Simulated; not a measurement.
# Ba2TaC2: one candidate of a structure search, part 3 of 3

The task: take a trial cell of Ba2TaC2 to zero force and stress.

DFT PBE, scalar-relativistic, plane waves, PAW. Earlier steps stand in the parts before.

## (4) Second relaxation, mesh chosen anew

The input, input.yaml:

```yaml
crystal:
  lattice:
    - [3.1264530258, -2.3e-09, 0.0]
    - [-1.563226511, 2.7075877452, 0.0]
    - [0.0, 0.0, 11.1194612403]
  atoms:
    - { symbol: Ba, position: [0.0, 0.0, 0.2003631974] }
    - { symbol: Ba, position: [0.0, 0.0, 0.7996368026] }
    - { symbol: Ta, position: [0.6666666667, 0.3333333333, 0.5] }
    - { symbol: C, position: [0.3333333333, 0.6666666667, 0.0] }
    - { symbol: C, position: [0.6666666667, 0.3333333333, 0.0] }
basis:
  ecutwfc: 420
kpoints:
  mp_grid: { grid: [12, 12, 4] }
hamiltonian:
  xc: pbe
scf:
  occupations: { method: gaussian, width: 0.1 }
output:
  forces: true
  stress: true
  eigenvalues: true
relax:
  adjacent_minimum: "off"
  f_tol: 0.01
  max_steps: 80
  cell: { stress_tol: 0.05 }
```

Launch:

```bash
$ dft run input.yaml --threads 1 --pin off --max-ram 2560MiB --backend cpu --events-out ev --progress --plain --runs-dir out
```

The program printed:

```text
Warning: RAYON_NUM_THREADS=1 ignored (pool sized by the plan → 1); use --threads N
Engine: dft, aarch64-unknown-linux-gnu
Pseudopotentials: kind: paw
Pseudopotential: Ba, paw, valence charge 10, recommended cutoff 420 eV (normal), Ba.paw
Pseudopotential: Ta, paw, valence charge 13, recommended cutoff 420 eV (normal), Ta.paw
Pseudopotential: C, paw, valence charge 4, recommended cutoff 420 eV (normal), C.paw
Functional definition: PBE
  parameter kappa = 0.804
  parameter beta = 0.06672455060314922
  exchange = pbe_x(kappa = kappa, mu = beta*pi^2/3)
  correlation = pbe_c(beta = beta)
Crystal: 5 atoms, lattice volume = 94.128 Å³
Basis set: ecut = 420 eV, 1825 PW (Γ), exchange–correlation on 48×48×150 points (8 copies of the dense FFT grid, shifted against one another)
Bands: 26, of which v1, the nominal top of the filled ones, is band 21 counted from 1 (20 counted from 0)
Symmetry: 12 space group operations
Space group: P-6m2 (ITA 187), of the structure as read, at distance tolerance 4.5e-5 Å
k-points: 57 of 576 (time reversal used)
Non-local potential: Ba, projectors of the file, l = 0: 3, l = 1: 2, l = 2: 2, l = 3: 2
Non-local potential: Ta, projectors of the file, l = 0: 3, l = 1: 2, l = 2: 2, l = 3: 1
Non-local potential: C, projectors of the file, l = 0: 2, l = 1: 2, l = 2: 1
PAW form: soft (Blöchl's): semilocal exchange-correlation on the pseudo side does not see the compensation charge
PAW one-centre angular grid: Ba, 194 points (default); XC on 64 Gauss nodes
PAW one-centre angular grid: Ta, 590 points (default); XC on 64 Gauss nodes
PAW one-centre angular grid: C, 110 points (default); XC on 64 Gauss nodes
Initial density: superposition of atomic densities (neutral atoms: chi_scale 0, normalization atom), corrected by the library's trained network
Initial wavefunctions: pseudopotential atomic-orbital guess
Functional: x = pbe(κ = 0.804, μ = 0.2195149727645171), c = pbe(β = 0.06672455060314922)
SCF iter   1: F=—  HF=-22326.496621 eV  |F-HF|=—  |Δ(HF+E_count)|=         —  Δρ=1.88e-2  dr2=5.64e0  ethr=1.77e-3  ⟨swp⟩=8.4  Hψ=8692  notcnv=0
preconditioner: auto → Kerker (q_TF=auto, 2.375 Å⁻¹)  [metal: Δε(μ)=0.006 eV  Ē_g=9.920 eV  σ=0.100 eV  W_gap=0.03  n_scr=14 (ndim 8)  ℏωp=20.6 eV  f_vac=0.000  D(μ)=4.61/eV (n_scr^D=52)]
SCF iter   2: F=—  HF=-22326.290483 eV  |F-HF|=—  |Δ(HF+E_count)|=   2.06e-1  Δρ=6.60e-3  dr2=1.44e-1  ethr=1.77e-3  ⟨swp⟩=2.4  Hψ=2241  notcnv=0  defer=32
SCF iter   3: F=—  HF=-22326.272949 eV  |F-HF|=—  |Δ(HF+E_count)|=   1.75e-2  Δρ=3.26e-3  dr2=8.28e-2  ethr=3.50e-4  ⟨swp⟩=1.1  Hψ=1457  notcnv=0  defer=32
SCF iter   4: F=—  HF=-22326.265180 eV  |F-HF|=—  |Δ(HF+E_count)|=   7.77e-3  Δρ=8.42e-4  dr2=6.31e-3  ethr=2.02e-4  ⟨swp⟩=1.8  Hψ=2144  notcnv=0  defer=34
SCF iter   5: F=—  HF=-22326.264821 eV  |F-HF|=—  |Δ(HF+E_count)|=   3.59e-4  Δρ=3.02e-4  dr2=2.46e-4  ethr=1.54e-5  ⟨swp⟩=1.5  Hψ=1479  notcnv=0  defer=34
SCF iter   6: F=—  HF=-22326.264800 eV  |F-HF|=—  |Δ(HF+E_count)|=   2.09e-5  Δρ=7.97e-5  dr2=8.28e-6  ethr=6.01e-7  ⟨swp⟩=2.5  Hψ=2376  notcnv=0  defer=34
SCF iter   7: F=—  HF=-22326.264808 eV  |F-HF|=—  |Δ(HF+E_count)|=   7.11e-6  Δρ=5.02e-5  dr2=3.07e-6  ethr=2.02e-8  ⟨swp⟩=2.0  Hψ=2432  notcnv=0  defer=33
SCF iter   8: F=—  HF=-22326.264807 eV  |F-HF|=—  |Δ(HF+E_count)|=   5.17e-7  Δρ=1.03e-5  dr2=1.83e-7  ethr=7.49e-9  ⟨swp⟩=2.0  Hψ=2089  notcnv=0  defer=33
SCF iter   9: F=-22326.264807 eV  HF=-22326.264807 eV  |F-HF|=2.91e-9  |Δ(HF+E_count)|=   6.30e-9  Δρ=2.31e-6  dr2=8.79e-9  ethr=2.44e-10  ⟨swp⟩=8.8  Hψ=7251  notcnv=0
SCF 1 converged in 9 iterations: F = -22326.264807 eV  dr2 = 8.79e-9
relax step   1: F+E_penalty+E_count = -22326.26480708 eV  Δ(F+E_penalty+E_count) = +0.000e0 eV  max|allowed force component| = 2.332e-3 eV/Å  Δτ_max = 0.0000 Å  P = +0.024 GPa  Ω = 94.128 Å³  (9 SCF iters, dr2 threshold 1.00e-7 eV, accepted)
Initial density: handed on by an earlier stage of this run
Initial wavefunctions: pseudopotential atomic-orbital guess (no wavefunctions were taken with the density)
iter 1 solved again at ethr=5.06e-7 eV; its pass at ethr=3.10e-3 eV (dr2=2.08e-4 eV) is discarded
SCF iter   1: F=—  HF=-22326.264799 eV  |F-HF|=—  |Δ(HF+E_count)|=         —  Δρ=2.31e-6  dr2=7.72e-9  ethr=5.06e-7  ⟨swp⟩=3.1  Hψ=12824  notcnv=0
eigensolver tolerance schedule: the retry pair's looser diagonalisation over-reported the residual by 26875.08 of it (diagonalisation noise at an unbounded share of the residual, at the tolerance the schedule requests for it); recorded, not acted on — ethr = c·dr2/N_el stays at c = 1.0e-1
preconditioner: auto → Kerker (q_TF=auto, 2.375 Å⁻¹)  [metal: Δε(μ)=0.009 eV  Ē_g=9.764 eV  σ=0.100 eV  W_gap=0.05  n_scr=14 (ndim 8)  ℏωp=20.6 eV  f_vac=0.000  D(μ)=2.93/eV (n_scr^D=14)]
SCF iter   2: F=—  HF=-22326.264807 eV  |F-HF|=—  |Δ(HF+E_count)|=   8.57e-6  Δρ=1.57e-6  dr2=3.16e-9  ethr=1.88e-11  ⟨swp⟩=3.9  Hψ=3910  notcnv=0
SCF iter   3: F=—  HF=-22326.264807 eV  |F-HF|=—  |Δ(HF+E_count)|=  4.26e-10  Δρ=5.48e-7  dr2=3.41e-10  ethr=7.72e-12  ⟨swp⟩=2.2  Hψ=2386  notcnv=0
SCF iter   4: F=—  HF=-22326.264807 eV  |F-HF|=—  |Δ(HF+E_count)|=  3.64e-11  Δρ=2.39e-7  dr2=2.76e-10  ethr=1.00e-12  ⟨swp⟩=2.1  Hψ=1979  notcnv=0
SCF iter   5: F=-22326.264807 eV  HF=-22326.264807 eV  |F-HF|=1.09e-11  |Δ(HF+E_count)|=    0.00e0  Δρ=1.08e-7  dr2=1.57e-11  ethr=1.00e-12  ⟨swp⟩=4.4  Hψ=6167  notcnv=0
SCF 2 converged in 5 iterations: F = -22326.264807 eV  dr2 = 1.57e-11
relax step   2: F+E_penalty+E_count = -22326.26480708 eV  Δ(F+E_penalty+E_count) = -3.725e-9 eV  max|allowed force component| = 2.292e-3 eV/Å  Δτ_max = 0.0000 Å  P = +0.024 GPa  Ω = 94.128 Å³  stress off target by 3.24e-2 GPa  SCF on the basis re-selected at this cell (its energy is not comparable with the rows above)  (5 SCF iters)
basis re-selected at this cell: Δ(F+E_penalty+E_count) = -3.725e-9 eV, ΔP = +0.000 GPa vs the last step (what re-selecting the basis moved, of the pressure what is left beyond the Pulay correction that the steps carried, after the strain that the cell walked since its last selection, with what the two solves' SCF thresholds leave and, on support functions, any second-order correction that the steps lacked; it is no measure of the basis error at this ecutwfc). This SCF's stress stands 3.24e-2 GPa from its target on what of the cell is left free (relax.cell.stress_tol is 5.00e-2 GPa) and its largest allowed force component is 2.29e-3 eV/Å (relax.f_tol is 1.00e-2 eV/Å): within both
SCF converged after 5 iterations
Free energy (F): -22326.264807 eV
Harris-Foulkes:  -22326.264807 eV  (|F-HF|=1.09e-11)
Internal energy: -22326.250177 eV  (E = F + TS)
E sigma→0 (E₀):  -22326.257492 eV
Entropy (-TS):   -0.014630 eV (-2.926 meV/atom)
Fermi energy:    13.855027 eV
--- Per-component energies (eV) ---
  E_band       = -127.371127
  E_kinetic    = 877.871045
  E_local      = -1293.921623  (includes V_loc(G=0)·N_el)
  E_nonlocal   = 182.724102
  E_hartree    = 448.079459
  E_xc         = -650.888023
  E_vxc        = -595.507437  (∫ρ·V_xc dr)
  E_paw        = -19045.039287  (= ΣΔE_a)
  E_vpaw       = -194.696266  (= ΣTr[D̂ρ^β])
  E_aug_tail   = 0.000164  (compensation charges beyond the density's cutoff)
  E_ewald      = -2845.076014
  E_smearing   = -0.014630  (= −TS)
  E_closure    = 0.000000  (closes the sum)
  Σ components = -22326.264807   (vs F -22326.264807, Δ=0.00e0)
--- Forces (eV/Å), atoms counted from 1 ---
  atom   1  Ba    -0.00000000     0.00000000    -0.00229210
  atom   2  Ba    -0.00000000     0.00000000     0.00229210
  atom   3  Ta     0.00000000    -0.00000000     0.00000000
  atom   4  C      0.00000000    -0.00000000     0.00000000
  atom   5  C     -0.00000000     0.00000000     0.00000000
  max |Σ_I F_I| component: 1.48e-16 eV/Å
--- Stress (GPa, compression-positive) ---
        0.019715       0.000000      -0.000000
        0.000000       0.019715      -0.000000
       -0.000000      -0.000000       0.032411
  P = ⅓ Tr σ = 0.0239 GPa (0.239 kbar)
--- Band table (eV; the first three rows and the last of 57) ---
  k-point 0: bands = ["-54.2093", "-20.7158", "-20.3545", "-20.3545", "-15.1038", "-15.0742", "-3.2719", "-0.4577", "1.5285", "2.8571", "2.8571", "2.8764", "2.8764", "8.4375", "9.2588", "9.8276", "9.8276", "12.8519", "13.0334", "13.8681", "14.2203", "14.6361", "14.7124", "14.7124", "16.3829", "16.3989"]
  k-point 1: bands = ["-54.2093", "-20.7157", "-20.3545", "-20.3545", "-15.1033", "-15.0748", "-3.2702", "-0.4699", "1.5478", "2.8571", "2.8571", "2.8765", "2.8765", "8.2633", "9.4661", "9.8276", "9.8276", "12.8530", "13.1084", "13.7495", "14.2075", "14.6057", "14.7127", "14.7127", "16.3847", "16.3942"]
  k-point 2: bands = ["-54.2093", "-20.7158", "-20.3545", "-20.3545", "-15.1027", "-15.0753", "-3.2684", "-0.4820", "1.5670", "2.8570", "2.8570", "2.8765", "2.8765", "8.1338", "9.6295", "9.8274", "9.8274", "12.8536", "13.2459", "13.5604", "14.1938", "14.5848", "14.7131", "14.7131", "16.3858", "16.3898"]
  k-point 56: bands = ["-54.1755", "-20.6840", "-20.6838", "-20.6427", "-13.6298", "-13.6164", "-1.4912", "-1.4841", "-1.2321", "-1.2206", "0.7866", "1.2494", "2.2122", "2.2169", "6.8004", "10.7944", "10.8605", "13.2466", "13.3324", "13.3521", "13.7195", "14.0551", "15.3964", "16.9555", "17.0648", "17.4779"]
--- Relaxed structure (1 steps of the walk, 1 accepted, 1 SCFs on fresh bases) ---
  F+E_penalty+E_count = -22326.26480708 eV   max|allowed force component| = 2.292e-3 eV/Å   (the final SCF, on the basis selected at the relaxed cell)
  cell:  # Å, volume = 94.1279 Å³
    - [3.126453025781799, -2.2469655754733214e-9, 0.0]
    - [-1.5632265109449706, 2.7075877451892456, 0.0]
    - [0.0, 0.0, 11.1194612403]
  atoms:
    - { symbol: Ba, position: [-3.3306690739077814e-17, -1.4802973661453342e-17, 0.20036319739999997] }
    - { symbol: Ba, position: [-3.3306690739077814e-17, -1.4802973661453342e-17, 0.7996368026] }
    - { symbol: Ta, position: [0.6666666666666665, 0.3333333333333333, 0.49999999999999994] }
    - { symbol: C, position: [0.33333333333333337, 0.6666666666666669, 0.0] }
    - { symbol: C, position: [0.6666666666666665, 0.3333333333333333, 0.0] }
```

It took 57 s on 1 thread of Arm Neoverse N1, shared host; peak memory 0.41 GiB.

The steps of the relaxation:

| step | energy from step 1 (eV/cell) | largest force component (eV/Å) | pressure (GPa) | volume (Å³) |
| --- | --- | --- | --- | --- |
| 1 | 0.0000 | 0.0023 | 0.02 | 94.13 |
| 2 | 0.0000 | 0.0023 | 0.02 | 94.13 |

Step 1 is the start. Step 2 repeats the geometry before it on a plane-wave basis chosen anew for that cell, so its energy need not be comparable with the rows above.

|  | before | after | change |
| --- | --- | --- | --- |
| a (Å) | 3.126 | 3.126 | 0.0 % |
| b (Å) | 3.126 | 3.126 | 0.0 % |
| c (Å) | 11.119 | 11.119 | 0.0 % |
| volume (Å³/atom) | 18.83 | 18.83 | 0.0 % |
| shortest distance (Å) | 1.805 | 1.805 | 0.0 % |
| space group (0.01 Å) | P-6m2 | P-6m2 | same |

Forces and stress were held to the start's 12 operations: a distortion of lower symmetry was not tested.

## (5) Changed: hubbard.sites [{species: Ta, l: d, u_eff: 2.0}], hubbard.double_counting fll, scf.algorithm density_mixing, accuracy low, ecutwfc left out

The input, input.yaml:

```yaml
crystal:
  lattice:
    - [3.1264530258, -2.2e-09, 0.0]
    - [-1.5632265109, 2.7075877452, 0.0]
    - [0.0, 0.0, 11.1194612403]
  atoms:
    - { symbol: Ba, position: [0.0, 0.0, 0.2003631974] }
    - { symbol: Ba, position: [0.0, 0.0, 0.7996368026] }
    - { symbol: Ta, position: [0.6666666667, 0.3333333333, 0.5] }
    - { symbol: C, position: [0.3333333333, 0.6666666667, 0.0] }
    - { symbol: C, position: [0.6666666667, 0.3333333333, 0.0] }
kpoints:
  mp_grid: { grid: [12, 12, 4] }
hamiltonian:
  xc: pbe
  hubbard: { sites: [{ species: Ta, l: d, u_eff: 2.0 }], double_counting: fll }
scf:
  occupations: { method: gaussian, width: 0.1 }
  algorithm: density_mixing
output:
  forces: true
  eigenvalues: true
  stress: true
accuracy: low
```

Launch:

```bash
$ dft run input.yaml --threads 1 --pin off --max-ram 2560MiB --backend cpu --events-out ev --progress --plain --runs-dir out
```

The program printed (excerpt; [...] marks lines left out):

```text
Warning: RAYON_NUM_THREADS=1 ignored (pool sized by the plan → 1); use --threads N
Ba: projections on atomic orbitals take those of the free atom [Kr 4d10] 5s2 5p6 6s2, of charge +0.00 (hamiltonian.pseudopotentials.projection_atoms); the dataset's partial waves leave at most 9.7e-6 of an orbital's norm unspanned inside its sphere
[...]
  atom   3  Ta     0.00000000    -0.00000000    -0.00000000
  atom   4  C     -0.00000000    -0.00000000     0.00000000
  atom   5  C      0.00000000     0.00000000    -0.00000000
[...]
--- Stress (GPa, compression-positive) ---
        0.239937       0.000000       0.000000
       -0.000000       0.239937      -0.000000
        0.000000      -0.000000       0.357330
  P = ⅓ Tr σ = 0.2791 GPa (2.791 kbar)
--- Band table (eV; the first three rows and the last of 57) ---
[... band rows left out ...]
[...]
Occupation matrices written to <dir>
```

Run time: 41 s. Hardware: 1 thread of Arm Neoverse N1, shared host; peak memory 0.47 GiB.

| run | ending | energy change | pressure (GPa) | gap (eV) | force (eV/Å) | cycles | time |
| --- | --- | --- | --- | --- | --- | --- | --- |
| step 4 | converged | 0 | 0.0 | 0.00 | 0.00 | - | 57 s |
| variant | converged | +482.5 meV/atom (Hubbard term changed: no physical gain or loss) | 0.3 | 0.00 | 0.03 | 11 | 41 s |

Changing the Hubbard U, double counting of the Hubbard term and solver moves the energy by +482.5 meV/atom, and the largest force goes from 0.00 to 0.03 eV/Å. The U term adds an energy of its own, so the shift says nothing about which run is better.

## (6) Results

This closing draws on all 3 parts. Changes of volume or cell count from the first structure of part 1.

| quantity | value |
| --- | --- |
| symmetry at the end (tolerance 0.05 Å) | space group P-6m2 (No. 187) |
| conventional cell | a = 3.126 Å, b = 3.126 Å, c = 11.119 Å, α = 90.00°, β = 90.00°, γ = 120.00° |
| volume | 18.83 Å³/atom |
| energy over the elements | +1.39 eV/atom |
| gap on the mesh | none (metal) |

**Reading.** The space group P-6m2 (No. 187) is kept, and the volume per atom shrinks by 20.9 % from the first guess. With a positive formation energy it can't be a ground state. No finished test with a distortion of lower symmetry is shown, so the end may be a saddle point. The runs treat Ta without spin-orbit coupling.
